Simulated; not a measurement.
# Al2BN3: one candidate of a structure search, part 2 of 2

Where does this trial cell of Al2BN3 go when cell and atoms are let free?

DFT PBE, scalar-relativistic, plane waves, PAW. The steps go on from the part before.

## (5) Spin check on a coarse mesh

File input.yaml:

```yaml
crystal:
  lattice:
    - [3.9160332958, 0.0, 0.0]
    - [-1.9580166479, 3.3913843162, 0.0]
    - [0.0, 0.0, 4.9127074814]
  atoms:
    - { symbol: Al, position: [0.6666666667, 0.3333333333, 0.6821391773] }
    - { symbol: Al, position: [0.3333333333, 0.6666666667, 0.3178608227] }
    - { symbol: B, position: [0.0, 0.0, 0.5] }
    - { symbol: "N", position: [0.5, 0.0, 0.0], spin: 1.0 }
    - { symbol: "N", position: [0.5, 0.5, 0.0], spin: 1.0 }
    - { symbol: "N", position: [0.0, 0.5, 0.0], spin: 1.0 }
basis:
  ecutwfc: 420
kpoints:
  mp_grid: { grid: [6, 6, 4] }
hamiltonian:
  xc: pbe
scf:
  occupations: { method: gaussian, width: 0.1 }
  lower_state_search: "off"
output:
  forces: true
  stress: true
  eigenvalues: true
  populations: true
magnetization:
  spin_polarized: true
```

On the command line:

```console
dft run input.yaml --threads 1 --pin off --max-ram 2560MiB --backend cpu --events-out ev --progress --plain --runs-dir out
```

Output, cut to the lines that bear on the results:

```text
[...]
SCF converged after 17 iterations
Magnetization: 0.7017 μB (12.3508 up, 11.6492 down)
Absolute magnetization: 0.7156 μB (∫|ρ↑−ρ↓|, with the PAW one-centre terms)
Spin contamination: 0.0089 ħ² per cell (⟨S²⟩ above its minimum at these occupations)
[...]
--- Löwdin populations: 6 sites ---
  site symbol       q [e]    m [muB]
     0     Al      2.1423    -0.0062
     1     Al      2.1423    -0.0062
     2      B      3.5161     0.0561
     3      N      5.3405     0.2181
     4      N      5.3405     0.2181
     5      N      5.3405     0.2181
  spilling = 0.007407 (of n_electrons = 24.000000)
```

It took 7.2 s on 1 thread of Arm Neoverse V1, shared host; peak memory 0.33 GiB.

Per atom:

```tsv
atom	moment in the atom's sphere (μB)	Löwdin electrons
Al1	0.00	2.14
Al2	0.00	2.14
B3	0.04	3.52
N4	0.17	5.34
N5	0.17	5.34
N6	0.17	5.34
```

The Löwdin counts miss 0.18 of the 24 electrons, which the atomic orbitals do not span, so they are no charges.

The same cell is solved with trial moments on N. The largest site moment that stays is 0.17 μB and the cell's total 0.70 μB. The workflow keeps spin only above 0.25 μB on a site, so the next run goes without spin, although a moment survived, so a magnetic state may lie a little lower.

## (6) Final relaxation

The end of the coarse run is made exact in the group found at a tolerance of 0.06 Å and reduced to its primitive cell.

File input.yaml:

```yaml
crystal:
  lattice:
    - [3.9160332958, 0.0, 0.0]
    - [-1.9580166479, 3.3913843162, 0.0]
    - [0.0, 0.0, 4.9127074814]
  atoms:
    - { symbol: Al, position: [0.6666666667, 0.3333333333, 0.6821391773] }
    - { symbol: Al, position: [0.3333333333, 0.6666666667, 0.3178608227] }
    - { symbol: B, position: [0.0, 0.0, 0.5] }
    - { symbol: "N", position: [0.5, 0.0, 0.0] }
    - { symbol: "N", position: [0.5, 0.5, 0.0] }
    - { symbol: "N", position: [0.0, 0.5, 0.0] }
basis:
  ecutwfc: 420
kpoints:
  mp_grid: { grid: [12, 12, 8] }
hamiltonian:
  xc: pbe
scf:
  occupations: { method: gaussian, width: 0.1 }
output:
  forces: true
  stress: true
  eigenvalues: true
relax:
  adjacent_minimum: "off"
  f_tol: 0.01
  max_steps: 80
  cell: { stress_tol: 0.05 }
```

On the command line:

```console
dft run input.yaml --threads 1 --pin off --max-ram 2560MiB --backend cpu --events-out ev --progress --plain --runs-dir out
```

Output:

```text
Warning: RAYON_NUM_THREADS=1 ignored (pool sized by the plan → 1); use --threads N
[... 10 set-up lines as earlier in the session ...]
Crystal: 6 atoms, lattice volume = 65.245 Å³
Basis set: ecut = 420 eV, 1277 PW (Γ), exchange–correlation on 54×54×72 points (8 copies of the dense FFT grid, shifted against one another)
Bands: 18, of which v1, the nominal top of the filled ones, is band 12 counted from 1 (11 counted from 0)
[... 1 set-up line as earlier in the session ...]
Space group: P-3m1 (ITA 164), of the structure as read, at distance tolerance 4.0e-5 Å
k-points: 131 of 1152
[... 10 set-up lines as earlier in the session ...]
SCF iter   1: F=—  HF=-2375.047499 eV  |F-HF|=—  |Δ(HF+E_count)|=         —  Δρ=1.53e-2  dr2=3.75e-1  ethr=1.77e-3  ⟨swp⟩=5.9  Hψ=12996  notcnv=0  defer=6
preconditioner: auto → Kerker (q_TF=auto, 2.309 Å⁻¹)  [metal: Δε(μ)=0.002 eV  Ē_g=9.717 eV  σ=0.100 eV  W_gap=0.01  n_scr=20 (ndim 8)  ℏωp=22.5 eV  f_vac=0.000  D(μ)=4.78/eV (n_scr^D=52)]
SCF iter   2: F=—  HF=-2375.017608 eV  |F-HF|=—  |Δ(HF+E_count)|=   2.99e-2  Δρ=6.84e-3  dr2=7.32e-2  ethr=1.56e-3  ⟨swp⟩=1.0  Hψ=3406  notcnv=0  defer=6
SCF iter   3: F=—  HF=-2375.010715 eV  |F-HF|=—  |Δ(HF+E_count)|=   6.89e-3  Δρ=1.54e-3  dr2=1.78e-3  ethr=3.05e-4  ⟨swp⟩=1.0  Hψ=2182  notcnv=0  defer=8
SCF iter   4: F=—  HF=-2375.010722 eV  |F-HF|=—  |Δ(HF+E_count)|=   7.79e-6  Δρ=3.11e-4  dr2=7.13e-5  ethr=7.40e-6  ⟨swp⟩=2.2  Hψ=3724  notcnv=0  defer=8
SCF iter   5: F=—  HF=-2375.010756 eV  |F-HF|=—  |Δ(HF+E_count)|=   3.32e-5  Δρ=8.27e-5  dr2=7.68e-6  ethr=2.97e-7  ⟨swp⟩=2.3  Hψ=3728  notcnv=0  defer=10
SCF iter   6: F=—  HF=-2375.010760 eV  |F-HF|=—  |Δ(HF+E_count)|=   4.35e-6  Δρ=2.58e-5  dr2=6.34e-7  ethr=3.20e-8  ⟨swp⟩=2.5  Hψ=3706  notcnv=0  defer=10
SCF iter   7: F=-2375.010761 eV  HF=-2375.010761 eV  |F-HF|=2.18e-8  |Δ(HF+E_count)|=   6.19e-7  Δρ=5.75e-6  dr2=2.19e-8  ethr=4.17e-10  ⟨swp⟩=8.0  Hψ=11274  notcnv=0
SCF 1 converged in 7 iterations: F = -2375.010761 eV  dr2 = 2.19e-8
relax step   1: F+E_penalty+E_count = -2375.01076052 eV  Δ(F+E_penalty+E_count) = +0.000e0 eV  max|allowed force component| = 1.600e-1 eV/Å  Δτ_max = 0.0000 Å  P = -1.027 GPa  Ω = 65.245 Å³  (7 SCF iters, dr2 threshold 1.00e-7 eV, accepted)
Crystal: 6 atoms, lattice volume = 64.689 Å³
[... 2 set-up lines as earlier in the session ...]
iter 1 solved again at ethr=2.04e-4 eV; its pass at ethr=3.10e-3 eV (dr2=4.90e-2 eV) is discarded
SCF iter   1: F=—  HF=-2375.022936 eV  |F-HF|=—  |Δ(HF+E_count)|=         —  Δρ=5.02e-3  dr2=4.89e-2  ethr=2.04e-4  ⟨swp⟩=1.0  Hψ=12639  notcnv=0
preconditioner: auto → Kerker (q_TF=auto, 2.313 Å⁻¹)  [metal: Δε(μ)=0.016 eV  Ē_g=9.792 eV  σ=0.100 eV  W_gap=0.09  n_scr=20 (ndim 8)  ℏωp=22.6 eV  f_vac=0.000  D(μ)=4.65/eV (n_scr^D=52)]
SCF iter   2: F=—  HF=-2375.019223 eV  |F-HF|=—  |Δ(HF+E_count)|=   3.71e-3  Δρ=1.99e-3  dr2=9.63e-3  ethr=2.04e-4  ⟨swp⟩=1.0  Hψ=2358  notcnv=0
SCF iter   3: F=—  HF=-2375.018239 eV  |F-HF|=—  |Δ(HF+E_count)|=   9.83e-4  Δρ=4.59e-4  dr2=1.79e-4  ethr=4.01e-5  ⟨swp⟩=1.0  Hψ=2358  notcnv=0
SCF iter   4: F=—  HF=-2375.018251 eV  |F-HF|=—  |Δ(HF+E_count)|=   1.12e-5  Δρ=8.87e-5  dr2=6.06e-6  ethr=7.45e-7  ⟨swp⟩=2.3  Hψ=3551  notcnv=0
iter 5 did not close the SCF: its close was put off for the readings that it lacked (scf_convergence_deferred on its scf_iter line)
SCF iter   5: F=-2375.018252 eV  HF=-2375.018252 eV  |F-HF|=2.69e-8  |Δ(HF+E_count)|=   1.64e-6  Δρ=1.91e-5  dr2=5.22e-7  ethr=2.52e-8  ⟨swp⟩=2.5  Hψ=3622  notcnv=0
SCF iter   6: F=-2375.018252 eV  HF=-2375.018252 eV  |F-HF|=9.94e-9  |Δ(HF+E_count)|=   1.96e-7  Δρ=6.00e-6  dr2=3.78e-8  ethr=2.17e-9  ⟨swp⟩=2.5  Hψ=8382  notcnv=0
SCF 2 converged in 6 iterations: F = -2375.018252 eV  dr2 = 3.78e-8
relax step   2: F+E_penalty+E_count = -2375.01825249 eV  Δ(F+E_penalty+E_count) = -7.492e-3 eV  max|allowed force component| = 1.503e-1 eV/Å  Δτ_max = 0.0053 Å  P = -0.230 GPa  Ω = 64.689 Å³  energy of the carried Pulay correction = +1.525e-3 eV  (6 SCF iters, dr2 threshold 6.00e-7 eV, accepted)
Crystal: 6 atoms, lattice volume = 64.080 Å³
Basis set: ecut = 420 eV, 1253 PW (Γ), exchange–correlation on 54×54×72 points (8 copies of the dense FFT grid, shifted against one another)
iter 1 solved again at ethr=9.73e-4 eV; its pass at ethr=3.10e-3 eV (dr2=2.34e-1 eV) is discarded
SCF iter   1: F=—  HF=-2375.046639 eV  |F-HF|=—  |Δ(HF+E_count)|=         —  Δρ=1.08e-2  dr2=2.32e-1  ethr=9.73e-4  ⟨swp⟩=1.1  Hψ=14558  notcnv=0
preconditioner: auto → Kerker (q_TF=auto, 2.316 Å⁻¹)  [metal: Δε(μ)=0.006 eV  Ē_g=9.886 eV  σ=0.100 eV  W_gap=0.03  n_scr=20 (ndim 8)  ℏωp=22.7 eV  f_vac=0.000  D(μ)=4.77/eV (n_scr^D=52)]
SCF iter   2: F=—  HF=-2375.029859 eV  |F-HF|=—  |Δ(HF+E_count)|=   1.68e-2  Δρ=4.22e-3  dr2=4.41e-2  ethr=9.65e-4  ⟨swp⟩=1.0  Hψ=2358  notcnv=0
SCF iter   3: F=—  HF=-2375.025495 eV  |F-HF|=—  |Δ(HF+E_count)|=   4.36e-3  Δρ=1.02e-3  dr2=7.67e-4  ethr=1.84e-4  ⟨swp⟩=1.0  Hψ=2358  notcnv=0
SCF iter   4: F=—  HF=-2375.025403 eV  |F-HF|=—  |Δ(HF+E_count)|=   9.22e-5  Δρ=1.52e-4  dr2=1.83e-5  ethr=3.20e-6  ⟨swp⟩=2.0  Hψ=3934  notcnv=0
SCF iter   5: F=—  HF=-2375.025451 eV  |F-HF|=—  |Δ(HF+E_count)|=   4.81e-5  Δρ=3.88e-5  dr2=1.53e-6  ethr=7.62e-8  ⟨swp⟩=2.2  Hψ=3885  notcnv=0
SCF iter   6: F=-2375.025452 eV  HF=-2375.025452 eV  |F-HF|=3.46e-8  |Δ(HF+E_count)|=   5.77e-7  Δρ=1.06e-5  dr2=1.15e-7  ethr=2.50e-9  ⟨swp⟩=5.2  Hψ=10728  notcnv=0
SCF 3 converged in 6 iterations: F = -2375.025452 eV  dr2 = 1.15e-7
relax step   3: F+E_penalty+E_count = -2375.02545162 eV  Δ(F+E_penalty+E_count) = -7.199e-3 eV  max|allowed force component| = 5.762e-2 eV/Å  Δτ_max = 0.0059 Å  P = +0.311 GPa  Ω = 64.080 Å³  energy of the carried Pulay correction = +3.208e-3 eV  (6 SCF iters, dr2 threshold 6.00e-7 eV, accepted)
[... 11 lines left out ...]
relax step   4: F+E_penalty+E_count = -2375.02504531 eV  Δ(F+E_penalty+E_count) = +4.063e-4 eV  max|allowed force component| = 6.242e-2 eV/Å  Δτ_max = 0.0055 Å  P = -0.328 GPa  Ω = 64.212 Å³  energy of the carried Pulay correction = +2.844e-3 eV  (6 SCF iters, dr2 threshold 4.92e-7 eV, rejected (line search))
[... 11 lines left out ...]
relax step   5: F+E_penalty+E_count = -2375.02548154 eV  Δ(F+E_penalty+E_count) = -2.992e-5 eV  max|allowed force component| = 9.503e-5 eV/Å  Δτ_max = 0.0025 Å  P = -0.002 GPa  Ω = 64.145 Å³  energy of the carried Pulay correction = +3.029e-3 eV  (7 SCF iters, accepted)
[... 11 lines left out ...]
relax step   6: F+E_penalty+E_count = -2375.02360894 eV  Δ(F+E_penalty+E_count) = +1.873e-3 eV  max|allowed force component| = 3.026e-5 eV/Å  Δτ_max = 0.0000 Å  P = -0.055 GPa  Ω = 64.145 Å³  stress off target by 1.40e-1 GPa  SCF on the basis re-selected at this cell (its energy is not comparable with the rows above)  (6 SCF iters)
[... 12 lines left out ...]
relax step   7: F+E_penalty+E_count = -2375.02374147 eV  Δ(F+E_penalty+E_count) = -1.325e-4 eV  max|allowed force component| = 3.271e-4 eV/Å  Δτ_max = 0.0004 Å  P = -0.004 GPa  Ω = 64.101 Å³  energy of the carried Pulay correction = +1.521e-5 eV  (6 SCF iters, dr2 threshold 4.88e-8 eV, accepted)
[... 11 lines left out ...]
relax step   8: F+E_penalty+E_count = -2375.02373113 eV  Δ(F+E_penalty+E_count) = +1.034e-5 eV  max|allowed force component| = 1.466e-4 eV/Å  Δτ_max = 0.0004 Å  P = +0.003 GPa  Ω = 64.092 Å³  energy of the carried Pulay correction = -9.439e-6 eV  (6 SCF iters, dr2 threshold 6.55e-9 eV, accepted)
iter 1 solved again at ethr=7.28e-8 eV; its pass at ethr=3.10e-3 eV (dr2=1.75e-5 eV) is discarded
SCF iter   1: F=—  HF=-2375.023746 eV  |F-HF|=—  |Δ(HF+E_count)|=         —  Δρ=1.84e-5  dr2=1.76e-8  ethr=7.28e-8  ⟨swp⟩=3.1  Hψ=19382  notcnv=0
preconditioner: auto → Kerker (q_TF=auto, 2.316 Å⁻¹)  [metal: Δε(μ)=0.006 eV  Ē_g=9.921 eV  σ=0.100 eV  W_gap=0.03  n_scr=20 (ndim 8)  ℏωp=22.7 eV  f_vac=0.000  D(μ)=4.73/eV (n_scr^D=52)]
SCF iter   2: F=—  HF=-2375.023800 eV  |F-HF|=—  |Δ(HF+E_count)|=   5.37e-5  Δρ=9.36e-6  dr2=4.02e-9  ethr=7.34e-11  ⟨swp⟩=2.4  Hψ=4112  notcnv=0
SCF iter   3: F=—  HF=-2375.023800 eV  |F-HF|=—  |Δ(HF+E_count)|=   1.75e-7  Δρ=1.38e-6  dr2=8.10e-10  ethr=1.67e-11  ⟨swp⟩=2.0  Hψ=3927  notcnv=0
SCF iter   4: F=—  HF=-2375.023800 eV  |F-HF|=—  |Δ(HF+E_count)|=   2.05e-9  Δρ=3.40e-7  dr2=1.07e-10  ethr=3.38e-12  ⟨swp⟩=1.0  Hψ=2358  notcnv=0
iter 5 did not close the SCF: its close was put off for the readings that it lacked (scf_convergence_deferred on its scf_iter line)
SCF iter   5: F=-2375.023800 eV  HF=-2375.023800 eV  |F-HF|=1.82e-12  |Δ(HF+E_count)|=  1.86e-11  Δρ=1.14e-7  dr2=7.28e-12  ethr=1.00e-12  ⟨swp⟩=1.0  Hψ=2358  notcnv=0
SCF iter   6: F=-2375.023800 eV  HF=-2375.023800 eV  |F-HF|=0.00e0  |Δ(HF+E_count)|=  5.91e-12  Δρ=1.36e-8  dr2=1.42e-13  ethr=1.00e-12  ⟨swp⟩=2.0  Hψ=6805  notcnv=0
SCF 9 converged in 6 iterations: F = -2375.023800 eV  dr2 = 1.42e-13
relax step   9: F+E_penalty+E_count = -2375.02380008 eV  Δ(F+E_penalty+E_count) = -6.895e-5 eV  max|allowed force component| = 1.045e-4 eV/Å  Δτ_max = 0.0000 Å  P = +0.005 GPa  Ω = 64.092 Å³  stress off target by 2.36e-2 GPa  SCF on the basis re-selected at this cell (its energy is not comparable with the rows above)  (6 SCF iters)
basis re-selected at this cell: Δ(F+E_penalty+E_count) = -6.895e-5 eV, ΔP = +0.002 GPa vs the last step (what re-selecting the basis moved, of the pressure what is left beyond the Pulay correction that the steps carried, after the strain that the cell walked since its last selection, with what the two solves' SCF thresholds leave and, on support functions, any second-order correction that the steps lacked; it is no measure of the basis error at this ecutwfc). This SCF's stress stands 2.36e-2 GPa from its target on what of the cell is left free (relax.cell.stress_tol is 5.00e-2 GPa) and its largest allowed force component is 1.05e-4 eV/Å (relax.f_tol is 1.00e-2 eV/Å): within both
SCF converged after 6 iterations
Free energy (F): -2375.023800 eV
Harris-Foulkes:  -2375.023800 eV  (|F-HF|=0.00e0)
Internal energy: -2375.000151 eV  (E = F + TS)
E sigma→0 (E₀):  -2375.011976 eV
Entropy (-TS):   -0.023649 eV (-3.942 meV/atom)
Fermi energy:    7.216794 eV
--- Per-component energies (eV) ---
  E_band       = 16.398463
  E_kinetic    = 469.575202
  E_local      = -858.582909  (includes V_loc(G=0)·N_el)
  E_nonlocal   = 172.875672
  E_hartree    = 307.842750
  E_xc         = -287.911090
  E_vxc        = -320.006288  (∫ρ·V_xc dr)
  E_paw        = -1391.390856  (= ΣΔE_a)
  E_vpaw       = -63.148953  (= ΣTr[D̂ρ^β])
  E_aug_tail   = 0.000234  (compensation charges beyond the density's cutoff)
  E_ewald      = -787.409155
  E_smearing   = -0.023649  (= −TS)
  E_closure    = -0.000000  (closes the sum)
  Σ components = -2375.023800   (vs F -2375.023800, Δ=0.00e0)
--- Forces (eV/Å), atoms counted from 1 ---
  atom   1  Al     0.00000000    -0.00000000     0.00010454
  atom   2  Al    -0.00000000     0.00000000    -0.00010454
  atom   3  B      0.00000000     0.00000000     0.00000000
  atom   4  N      0.00000000     0.00000000     0.00000000
  atom   5  N      0.00000000    -0.00000000     0.00000000
  atom   6  N      0.00000000     0.00000000     0.00000000
  max |Σ_I F_I| component: 1.16e-18 eV/Å
--- Stress (GPa, compression-positive) ---
       -0.004057      -0.000000       0.000000
       -0.000000      -0.004057       0.000000
        0.000000       0.000000       0.023624
  P = ⅓ Tr σ = 0.0052 GPa (0.052 kbar)
--- Band table (eV; the first three rows and the last of 131) ---
  k-point 0: bands = ["-11.5326", "-3.6716", "-3.6716", "-2.3830", "-1.5603", "0.2779", "2.2735", "2.2735", "5.9058", "5.9058", "7.5410", "7.5410", "8.5783", "10.5075", "11.3978", "11.3978", "11.9218", "13.1503"]
  k-point 1: bands = ["-11.5256", "-3.6700", "-3.6700", "-2.5547", "-1.6177", "0.6582", "2.2851", "2.2851", "5.8637", "5.8637", "7.4828", "7.4828", "8.2625", "10.5621", "11.5333", "11.5333", "11.9224", "13.1507"]
  k-point 2: bands = ["-11.5084", "-3.6661", "-3.6661", "-2.9087", "-1.6691", "1.4913", "2.3137", "2.3137", "5.7684", "5.7684", "7.3461", "7.3461", "7.4869", "10.7004", "11.8707", "11.8707", "11.9219", "13.1564"]
  k-point 130: bands = ["-9.0919", "-9.0919", "-4.9512", "0.5718", "0.7392", "0.7392", "3.7044", "3.7044", "4.5056", "5.6648", "5.6648", "5.9649", "8.5068", "9.5442", "9.5442", "10.5757", "12.7098", "12.7098"]
--- Relaxed structure (7 steps of the walk, 6 accepted, 2 SCFs on fresh bases) ---
  F+E_penalty+E_count = -2375.02380008 eV   max|allowed force component| = 1.045e-4 eV/Å   (the final SCF, on the basis selected at the relaxed cell)
  cell:  # Å, volume = 64.0919 Å³
    - [3.863283288532372, 0.0, -6.2447852821677535e-34]
    - [-1.931641644266186, 3.3457014698849217, 2.040764101976587e-34]
    - [-7.834152842488466e-34, -1.5668305684976928e-34, 4.958603395092011]
  atoms:
    - { symbol: Al, position: [0.6666666666666667, 0.33333333333333337, 0.6795112465411647] }
    - { symbol: Al, position: [0.33333333333333337, 0.6666666666666669, 0.3204887534588353] }
    - { symbol: B, position: [-5.171877586151419e-35, -3.231347726906689e-35, 0.5] }
    - { symbol: N, position: [0.5, 5.693679061139931e-36, -5.885157633018189e-20] }
    - { symbol: N, position: [0.5, 0.5, -5.885157633018189e-20] }
    - { symbol: N, position: [-1.3312251083281303e-53, 0.5, -5.885157633018192e-20] }
```

It took 80 s on 1 thread of Arm Neoverse V1, shared host; peak memory 0.42 GiB.

Step by step:

```
step  E - E(step 1) (eV/cell)  largest force component (eV/Å)  pressure (GPa)  volume (Å³)
   1                   0.0000                          0.1600           -1.03        65.24
   2                  -0.0075                          0.1503           -0.23        64.69
   3                  -0.0147                          0.0576            0.31        64.08
   4                  -0.0143                          0.0624           -0.33        64.21
   5                  -0.0147                          0.0001            0.00        64.14
   6                  -0.0128                          0.0000           -0.05        64.14
   7                  -0.0130                          0.0003            0.00        64.10
   8                  -0.0130                          0.0001            0.00        64.09
   9                  -0.0130                          0.0001            0.01        64.09
```

Step 1 is the start. Steps 6, 9 each repeat the geometry before them on a plane-wave basis chosen anew, so the energy can jump there without any move. Step 4 was tried and not accepted.

|  | before | after | change |
| --- | --- | --- | --- |
| a (Å) | 3.916 | 3.863 | -1.3 % |
| b (Å) | 3.916 | 3.863 | -1.3 % |
| c (Å) | 4.913 | 4.959 | +0.9 % |
| volume (Å³/atom) | 10.87 | 10.68 | -1.8 % |
| shortest distance (Å) | 1.928 | 1.932 | +0.2 % |
| space group (0.01 Å) | P-3m1 | P-3m1 | same |

Forces and stress were held to the start's 12 operations: a distortion of lower symmetry was not tested.

## (7) A run with other settings

input.yaml: that of step 6 with these lines changed.

```diff
@@ -20,6 +20,7 @@
   occupations: { method: gaussian, width: 0.1 }
+  max_iter: 50
 output:
   forces: true
+  eigenvalues: true
   stress: true
-  eigenvalues: true
 relax:
@@ -29 +30,4 @@
   cell: { stress_tol: 0.05 }
+magnetization:
+  spin_polarized: true
+  initial_magnetization: 1
```

On the command line:

```console
dft run input.yaml --threads 1 --pin off --max-ram 2560MiB --backend cpu --events-out ev --progress --plain --runs-dir out
```

Output, cut to the lines that bear on the results:

```text
Warning: RAYON_NUM_THREADS=1 ignored (pool sized by the plan → 1); use --threads N
[...]
[... 5 set-up lines as earlier in the session ...]
[...]
Crystal: 6 atoms, lattice volume = 65.245 Å³
Basis set: ecut = 420 eV, 1277 PW (Γ), exchange–correlation on 54×54×72 points (8 copies of the dense FFT grid, shifted against one another)
[...]
WARN: the starting moments were not kept: the SCF closed with an absolute magnetisation of 9.5e-6 μB, where they sum to 1 μB in size (6 sites). That is at most 0.1 of that sum. Measured as dr2_m measures the in/out step, that magnetisation stands 1.3e-11 eV from none, at or under the [...]
    - [-1.9316398658797311, 3.3456983896292263, 1.751221386061776e-33]
    - [6.267322273990772e-34, 2.898636551720733e-33, 4.958679041597065]
  atoms:
    - { symbol: Al, position: [0.6666666666666667, 0.3333333333333333, 0.6795143463422203] }
    - { symbol: Al, position: [0.3333333333333333, 0.6666666666666667, 0.32048565365777926] }
    - { symbol: B, position: [-5.389153084644801e-35, -1.9838527854264044e-35, 0.4999999999999999] }
    - { symbol: N, position: [0.49999999999999994, -2.3702095788609025e-35, -1.8391117603181732e-21] }
    - { symbol: N, position: [0.49999999999999994, 0.49999999999999994, -1.8391117603181864e-21] }
    - { symbol: N, position: [1.0950376418738744e-54, 0.49999999999999994, -1.839111760318186e-21] }
```

Wall time 3.7 min (1 thread of Arm Neoverse V1, shared host); peak memory 0.51 GiB.

## (8) Checking the result

This run ends as converged, with warnings (seeded moment not kept). Its log warns: «the starting moments were not kept: the SCF closed with an absolute magnetisation of 9.5e-6 μB, where they sum to 1 μB in size (6 sites) ...»

Look at the input: magnetization.spin_polarized is true; magnetization.initial_magnetization is 1. The run ends with a total moment of 0.00 μB. No harm here: the energy lies within 1 meV an atom of the sound run's.

The way back: delete magnetization.spin_polarized and magnetization.initial_magnetization (the default then holds).

```tsv
run	ending	energy change	pressure (GPa)	gap (eV)	force (eV/Å)	cycles	time
step 6	converged	0	0.0	0.00	0.00	-	80 s
altered	converged	0.0 meV/atom	0.0	0.00	0.00	-	3.7 min
```

With the changed spin polarisation the energy stays within 0.5 meV/atom: no moment survives, so both runs end on the same non-magnetic state.

## (9) Outcome

This closing draws on all 2 parts. Changes of volume or cell count from the first structure of part 1.

| quantity | value |
| --- | --- |
| symmetry at the end (tolerance 0.05 Å) | space group P-3m1 (No. 164) |
| conventional cell | a = 3.863 Å, b = 3.863 Å, c = 4.959 Å, α = 90.00°, β = 90.00°, γ = 120.00° |
| volume | 10.68 Å³/atom |
| energy over the elements (uncorrected; H, N, O, F and Cl as molecules) | +1.32 eV/atom |
| gap on the mesh | none (metal) |

**Reading.** The space group P-3m1 (No. 164) is kept, and the volume per atom shrinks by 22.2 % from the first guess. With a positive formation energy it can't be a ground state. No finished test with a distortion of lower symmetry is shown, so the end may be a saddle point. Some metallic runs here have no spin polarisation while others do, so their energies compare only roughly. Other magnetic orders were not searched.
